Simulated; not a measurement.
# TePb: a line through an energy map

How does the energy of TePb (Fm-3m, No. 225; 2 atoms in the cell) vary with amplitude of mode 4 (20 cm⁻¹), at equal normal strain along x, y and z = −2.50 %?

Method: DFT PBE, scalar-relativistic, plane waves, PAW.

11 further runs of the same task are left out: 11 set aside as unsound or not needed.

## 1. The starting structure

Symmetry: Fm-3m, No. 225, cubic system. The conventional cell has a = 6.570 Å, b = 6.570 Å, c = 6.570 Å, α = 90.00°, β = 90.00°, γ = 90.00°. Te (site symmetry m-3m) is surrounded by 6 Pb at 3.28 Å. Pb (site symmetry m-3m) has 6 Te at 3.28 Å as nearest neighbours.

As a file:

```cif
data_structure
_symmetry_space_group_name_H-M 'P 1'
_symmetry_Int_Tables_number 1
_cell_length_a 4.6453
_cell_length_b 4.6453
_cell_length_c 4.6453
_cell_angle_alpha 60.000
_cell_angle_beta 60.000
_cell_angle_gamma 60.000
_cell_volume 70.88
loop_
_atom_site_label
_atom_site_type_symbol
_atom_site_fract_x
_atom_site_fract_y
_atom_site_fract_z
_atom_site_occupancy
Te1 Te 0.50000 0.50000 0.50000 1
Pb1 Pb 0.00000 0.00000 0.00000 1
```

This cell was relaxed beforehand with the same method: volume 35.44 Å³/atom, gap on the mesh 0.83 eV.

## 2. What is varied

The energy is mapped over a normal mode and a strain (zone-centre modes of the cell shown) (x along [1 0 0], y along [0 1 0], z along [0 0 1] of the conventional cell).

The axes are (1) amplitude of mode 4 (20 cm⁻¹), largest displacement in the unstrained cell: 11 values from −0.220 Å; (2) equal normal strain along x, y and z: 7 values from −2.50 %.

Nothing else is relaxed (the pattern is fixed in fractional coordinates). Energies count from the relaxed high-symmetry cell. Points are written as (first, second).

The modes come from a phonon run on the reference cell, made beforehand.

Displacement patterns for an amplitude of 1 (Å):

| atom | x1 | y1 | z1 |
| --- | --- | --- | --- |
| Te1 | 1.000 | 0.000 | 0.000 |
| Pb2 | -0.616 | 0.000 | 0.000 |

## 3. The run at (−0.220 Å, −2.50 %)

Input file input.yaml:

```yaml
crystal:
  lattice:
    - [0.0, 3.2026360893, 3.2026360893]
    - [3.2026360893, 0.0, 3.2026360893]
    - [3.2026360893, 3.2026360893, 0.0]
  atoms:
    - { symbol: Te, position: [0.5334880383, 0.4665119617, 0.4665119617] }
    - { symbol: Pb, position: [-0.0206229425, 0.0206229425, 0.0206229425] }
basis:
  ecutwfc: 420
kpoints:
  mp_grid: { grid: [8, 8, 8] }
hamiltonian:
  xc: pbe
scf:
  occupations: { method: gaussian, width: 0.05 }
output:
  forces: true
  stress: true
  eigenvalues: true
```

The run is started by

```sh
$ dft run input.yaml --threads 1 --pin off --max-ram 2048MiB --backend cpu --events-out ev --progress --plain --runs-dir out
```

The program printed, shortened:

```text
Warning: RAYON_NUM_THREADS=1 ignored (pool sized by the plan → 1); use --threads N
[...]
Pseudopotentials: kind: paw
Pseudopotential: Te, paw, valence charge 16, recommended cutoff 420 eV (normal), Te.paw
Pseudopotential: Pb, paw, valence charge 14, recommended cutoff 420 eV (normal), Pb.paw
Functional definition: PBE
[...]
Crystal: 2 atoms, lattice volume = 65.698 Å³
Basis set: ecut = 420 eV, 1243 PW (Γ), exchange–correlation on 64×64×64 points (8 copies of the dense FFT grid, shifted against one another)
Bands: 19, of which v1, the nominal top of the filled ones, is band 15 counted from 1 (14 counted from 0)
Symmetry: 8 space group operations
Space group: I4mm (ITA 107), of the structure as read, at distance tolerance 4.0e-5 Å
k-points: 59 of 512 (time reversal used)
[...]
SCF iter   1: F=—  HF=-18887.027282 eV  |F-HF|=—  |Δ(HF+E_count)|=         —  Δρ=1.06e-3  dr2=1.24e-3  ethr=1.77e-3  ⟨swp⟩=6.6  Hψ=5974  notcnv=0
[...]
SCF iter   6: F=-18887.025074 eV  HF=-18887.025074 eV  |F-HF|=1.46e-9  |Δ(HF+E_count)|=   4.26e-7  Δρ=3.32e-6  dr2=7.03e-9  ethr=3.33e-10  ⟨swp⟩=7.2  Hψ=5778  notcnv=0
[...]
SCF converged after 6 iterations
Free energy (F): -18887.025074 eV
[...]
E sigma→0 (E₀):  -18887.025074 eV
Fermi energy:    9.556565 eV
[...]
--- Forces (eV/Å), atoms counted from 1 ---
  atom   1  Te     0.91185717    -0.00000000     0.00000000
  atom   2  Pb    -0.91182100     0.00000000     0.00000000
[...]
--- Stress (GPa, compression-positive) ---
        8.884360       0.000000       0.000000
        0.000000       3.315437       0.000000
        0.000000       0.000000       3.315437
  P = ⅓ Tr σ = 5.1717 GPa (51.717 kbar)
--- Band table (eV; the first three rows and the last of 59) ---
  k-point 0: bands = ["-27.2166", "-27.2007", "-27.2007", "-27.1893", "-27.1843", "-7.6132", "-7.5937", "-7.5853", "-7.5779", "-7.5779", "-3.2425", "3.7042", "7.4826", "7.7617", "7.7617", "12.6702", "12.6702", "13.4642", "14.8933"]
[...]
```

Wall time 8.1 s (1 thread of Intel Xeon Platinum 8488C (Sapphire Rapids), shared host); peak memory 0.4 GiB.

On the map this point reads 161 meV.

## 4. The run at (−0.176 Å, −2.50 %)

Changes to input.yaml since step 3:

```diff
@@ -6,4 +6,4 @@
   atoms:
-    - { symbol: Te, position: [0.5334880383, 0.4665119617, 0.4665119617] }
-    - { symbol: Pb, position: [-0.0206229425, 0.0206229425, 0.0206229425] }
+    - { symbol: Te, position: [0.5267904306, 0.4732095694, 0.4732095694] }
+    - { symbol: Pb, position: [-0.016498354, 0.016498354, 0.016498354] }
 basis:
```

The run is started by

```sh
$ dft run input.yaml --threads 1 --pin off --max-ram 2048MiB --backend cpu --events-out ev --progress --plain --runs-dir out
```

The program printed, shortened:

```text
Warning: RAYON_NUM_THREADS=1 ignored (pool sized by the plan → 1); use --threads N
[...]
[... 4 set-up lines as earlier in the session ...]
[...]
Crystal: 2 atoms, lattice volume = 65.698 Å³
Basis set: ecut = 420 eV, 1243 PW (Γ), exchange–correlation on 64×64×64 points (8 copies of the dense FFT grid, shifted against one another)
Bands: 19, of which v1, the nominal top of the filled ones, is band 15 counted from 1 (14 counted from 0)
[... 2 set-up lines as earlier in the session ...]
k-points: 59 of 512 (time reversal used)
[...]
SCF iter   1: F=—  HF=-18887.077979 eV  |F-HF|=—  |Δ(HF+E_count)|=         —  Δρ=9.46e-4  dr2=9.32e-4  ethr=1.77e-3  ⟨swp⟩=6.5  Hψ=5932  notcnv=0
[...]
SCF iter   6: F=-18887.075911 eV  HF=-18887.075911 eV  |F-HF|=8.73e-10  |Δ(HF+E_count)|=   3.64e-7  Δρ=3.28e-6  dr2=8.00e-9  ethr=3.33e-10  ⟨swp⟩=6.9  Hψ=5605  notcnv=0
[...]
SCF converged after 6 iterations
Free energy (F): -18887.075911 eV
[...]
E sigma→0 (E₀):  -18887.075911 eV
Fermi energy:    9.507056 eV
[...]
--- Forces (eV/Å), atoms counted from 1 ---
  atom   1  Te     0.57239960    -0.00000000     0.00000000
  atom   2  Pb    -0.57235625     0.00000000     0.00000000
[...]
--- Stress (GPa, compression-positive) ---
        6.837430       0.000000       0.000000
        0.000000       3.369644       0.000000
        0.000000       0.000000       3.369644
  P = ⅓ Tr σ = 4.5256 GPa (45.256 kbar)
--- Band table (eV; the first three rows and the last of 59) ---
  k-point 0: bands = ["-27.1888", "-27.1765", "-27.1765", "-27.1708", "-27.1654", "-7.6148", "-7.6060", "-7.5969", "-7.5905", "-7.5905", "-3.1966", "3.6725", "7.5486", "7.7316", "7.7316", "12.8465", "12.8465", "13.3819", "14.8914"]
[...]
```

It took 9.3 s on 1 thread of Intel Xeon Platinum 8488C (Sapphire Rapids), shared host; peak memory 0.39 GiB.

On the map this point reads 110 meV.

## 5. The run at (−0.132 Å, −2.50 %)

Changes to input.yaml since step 4:

```diff
@@ -6,4 +6,4 @@
   atoms:
-    - { symbol: Te, position: [0.5267904306, 0.4732095694, 0.4732095694] }
-    - { symbol: Pb, position: [-0.016498354, 0.016498354, 0.016498354] }
+    - { symbol: Te, position: [0.520092823, 0.479907177, 0.479907177] }
+    - { symbol: Pb, position: [-0.0123737655, 0.0123737655, 0.0123737655] }
 basis:
@@ -20 +20,5 @@
   eigenvalues: true
+  write_density: true
+  write_potential: true
+  elf: true
+  volumetric_format: npy
```

The run is started by

```sh
$ dft run input.yaml --threads 1 --pin off --max-ram 2048MiB --backend cpu --events-out ev --progress --plain --runs-dir out
```

The program printed:

```text
Warning: RAYON_NUM_THREADS=1 ignored (pool sized by the plan → 1); use --threads N
Engine: dft, x86_64-unknown-linux-gnu
[... 4 set-up lines as earlier in the session ...]
  parameter kappa = 0.804
  parameter beta = 0.06672455060314922
  exchange = pbe_x(kappa = kappa, mu = beta*pi^2/3)
  correlation = pbe_c(beta = beta)
Crystal: 2 atoms, lattice volume = 65.698 Å³
Basis set: ecut = 420 eV, 1243 PW (Γ), exchange–correlation on 64×64×64 points (8 copies of the dense FFT grid, shifted against one another)
Bands: 19, of which v1, the nominal top of the filled ones, is band 15 counted from 1 (14 counted from 0)
[... 2 set-up lines as earlier in the session ...]
k-points: 59 of 512 (time reversal used)
Non-local potential: Te, projectors of the file, l = 0: 2, l = 1: 2, l = 2: 2, l = 3: 2
Non-local potential: Pb, projectors of the file, l = 0: 2, l = 1: 2, l = 2: 2, l = 3: 2
PAW form: soft (Blöchl's): semilocal exchange-correlation on the pseudo side does not see the compensation charge
PAW one-centre angular grid: Te, 590 points (default); XC on 64 Gauss nodes
PAW one-centre angular grid: Pb, 590 points (default); XC on 64 Gauss nodes
Initial density: superposition of atomic densities (neutral atoms: chi_scale 0, normalization atom), corrected by the library's trained network
Initial wavefunctions: pseudopotential atomic-orbital guess
Functional: x = pbe(κ = 0.804, μ = 0.2195149727645171), c = pbe(β = 0.06672455060314922)
SCF iter   1: F=—  HF=-18887.108626 eV  |F-HF|=—  |Δ(HF+E_count)|=         —  Δρ=8.01e-4  dr2=6.09e-4  ethr=1.77e-3  ⟨swp⟩=6.6  Hψ=5928  notcnv=0
preconditioner: auto → none  [insulator: Δε(μ)=0.900 eV  Ē_g=14.833 eV  σ=0.050 eV  W_gap=1.00  n_scr=14 (ndim 8)  ℏωp=20.5 eV  f_vac=0.011  D(μ)=0.00/eV (n_scr^D=0)  ε∞_Penn≈2.9]
SCF iter   2: F=—  HF=-18887.106650 eV  |F-HF|=—  |Δ(HF+E_count)|=   1.98e-3  Δρ=4.53e-4  dr2=1.34e-4  ethr=2.03e-6  ⟨swp⟩=2.9  Hψ=2688  notcnv=0
SCF iter   3: F=—  HF=-18887.106639 eV  |F-HF|=—  |Δ(HF+E_count)|=   1.04e-5  Δρ=1.98e-4  dr2=1.70e-5  ethr=4.46e-7  ⟨swp⟩=2.0  Hψ=1680  notcnv=0
SCF iter   4: F=—  HF=-18887.106668 eV  |F-HF|=—  |Δ(HF+E_count)|=   2.90e-5  Δρ=6.13e-5  dr2=2.22e-6  ethr=5.67e-8  ⟨swp⟩=2.0  Hψ=2006  notcnv=0
SCF iter   5: F=—  HF=-18887.106668 eV  |F-HF|=—  |Δ(HF+E_count)|=   4.33e-7  Δρ=2.34e-5  dr2=3.48e-7  ethr=7.41e-9  ⟨swp⟩=2.0  Hψ=2006  notcnv=0
SCF iter   6: F=-18887.106668 eV  HF=-18887.106668 eV  |F-HF|=4.29e-9  |Δ(HF+E_count)|=   2.67e-7  Δρ=3.58e-6  dr2=1.03e-8  ethr=3.33e-10  ⟨swp⟩=11.1  Hψ=8685  notcnv=0
SCF 1 converged in 6 iterations: F = -18887.106668 eV  dr2 = 1.03e-8
SCF converged after 6 iterations
Free energy (F): -18887.106668 eV
Harris-Foulkes:  -18887.106668 eV  (|F-HF|=4.29e-9)
Internal energy: -18887.106668 eV  (E = F + TS)
E sigma→0 (E₀):  -18887.106668 eV
Fermi energy:    9.492375 eV
--- Per-component energies (eV) ---
  E_band       = -306.457307
  E_kinetic    = 469.542644
  E_local      = -2354.687556  (includes V_loc(G=0)·N_el)
  E_nonlocal   = 39.865971
  E_hartree    = 1244.590641
  E_xc         = -346.005131
  E_vxc        = -237.721630  (∫ρ·V_xc dr)
  E_paw        = -15066.734017  (= ΣΔE_a)
  E_vpaw       = -712.635364  (= ΣTr[D̂ρ^β])
  E_aug_tail   = -0.000175  (compensation charges beyond the density's cutoff)
  E_ewald      = -2873.679044
  E_smearing   = -0.000000  (= −TS)
  E_closure    = 0.000000  (closes the sum)
  Σ components = -18887.106668   (vs F -18887.106668, Δ=0.00e0)
--- Forces (eV/Å), atoms counted from 1 ---
  atom   1  Te     0.32990302    -0.00000000     0.00000000
  atom   2  Pb    -0.32985314     0.00000000     0.00000000
  max |Σ_I F_I| component: 4.99e-5 eV/Å
--- Stress (GPa, compression-positive) ---
        5.321895       0.000000       0.000000
        0.000000       3.414835       0.000000
        0.000000       0.000000       3.414835
  P = ⅓ Tr σ = 4.0505 GPa (40.505 kbar)
--- Band table (eV; the first three rows and the last of 59) ---
  k-point 0: bands = ["-27.1655", "-27.1559", "-27.1559", "-27.1550", "-27.1494", "-7.6228", "-7.6196", "-7.6100", "-7.6055", "-7.6055", "-3.1611", "3.6464", "7.6030", "7.7077", "7.7077", "13.0014", "13.0014", "13.3183", "14.8896"]
  k-point 1: bands = ["-27.1655", "-27.1559", "-27.1559", "-27.1550", "-27.1493", "-7.6255", "-7.6218", "-7.6085", "-7.6041", "-7.6030", "-3.0226", "3.1635", "7.6524", "7.7424", "7.9630", "12.3120", "12.4905", "12.7520", "14.7203"]
  k-point 2: bands = ["-27.1654", "-27.1558", "-27.1557", "-27.1549", "-27.1492", "-7.6327", "-7.6280", "-7.6065", "-7.5987", "-7.5963", "-2.6245", "2.1086", "7.7501", "7.8524", "8.4373", "11.2102", "11.5201", "11.7277", "15.0175"]
  k-point 58: bands = ["-27.1651", "-27.1555", "-27.1555", "-27.1552", "-27.1484", "-7.6737", "-7.6252", "-7.5972", "-7.5972", "-7.5813", "-1.2609", "1.1127", "5.1628", "5.1628", "8.6307", "10.9474", "14.1514", "14.1514", "16.2648"]
```

It took 12 s on 1 thread of Intel Xeon Platinum 8488C (Sapphire Rapids), shared host; peak memory 0.39 GiB.

Axes a, b and c in the maps are those of this run's conventional cell (a, b, c = 4.529, 4.529, 6.405 Å).

Density in a lattice plane of the grid's cell (edges 4.53 and 6.41 Å, at 0.000 of the third edge), which holds Te and Pb.

Values in e/Å³, 12 rows by 8 columns:
```
 3.26  1.36  0.22  0.06  0.04  0.06  0.22  1.36
 0.42  0.25  0.08  0.03  0.03  0.03  0.08  0.25
 0.14  0.11  0.05  0.02  0.02  0.02  0.05  0.11
 0.37  0.26  0.11  0.04  0.02  0.04  0.11  0.26
 3.10  0.94  0.26  0.07  0.04  0.07  0.26  0.93
16.45  4.36  0.42  0.10  0.05  0.10  0.42  4.36
 9.23  2.28  0.34  0.09  0.04  0.08  0.34  2.27
 0.77  0.49  0.17  0.05  0.03  0.05  0.17  0.49
 0.30  0.21  0.08  0.03  0.02  0.03  0.08  0.21
 0.77  0.41  0.11  0.03  0.02  0.03  0.11  0.41
 5.22  2.07  0.27  0.06  0.04  0.06  0.27  2.08
10.05  3.62  0.38  0.07  0.05  0.07  0.38  3.62
```
Columns run along the first of these edges and rows up along the second, over one cell in 8 and 12 even steps from the bottom left corner. Atoms in the plane (fractional): Te at (0.00, 0.48), Pb at (0.00, 0.01).

ELF in the same plane.

Ten even steps from ' ' (0.00) to '@' (0.67):
```
  ..==**++--....  ....--++**==..
++++**++==::..      ..::==++**++
****++==--..          ..--==++**
====--::..              ..::--==
----::::..              ..::::--
%%%%##**==::          ::==**##%%
%%@@@@@@%%++::      ::++%%@@@@@@
****##@@@@##--..  ..--##@@@@##**
..::++##@@%%==..  ..==%%@@##++::
    --##@@@@++..  ..++@@@@##--  
    --##@@@@++..  ..++@@@@##--  
..--++##@@%%==..  ..==%%@@##**--
**####@@@@##--..  ..--##@@@@####
%%@@@@%%##==..      ..==##%%@@@@
##****++--..          ..--++****
======--::..          ..::--====
++++++==--..          ..--==++++
::--++++==::..      ..::==++++--
    --**++--....  ....--++**--  
    ::**++--....  ....--++**::  
```
Columns run along the first of these edges and rows up along the second, over one cell in 16 and 20 even steps from the bottom left corner. Atoms in the plane (fractional): Te at (0.00, 0.48), Pb at (0.00, 0.01).

Both are smooth fields of the valence electrons: close to the nuclei they are not physical.

Outside the cores ELF peaks at 0.68 beside Te, off the lines to its neighbours, 1.3 Å from Te; 0.63 on the Te–Pb line, 1.3 Å from Te.

Energy on the map's scale: 79 meV.

(Part 1 of 2 ends here.)
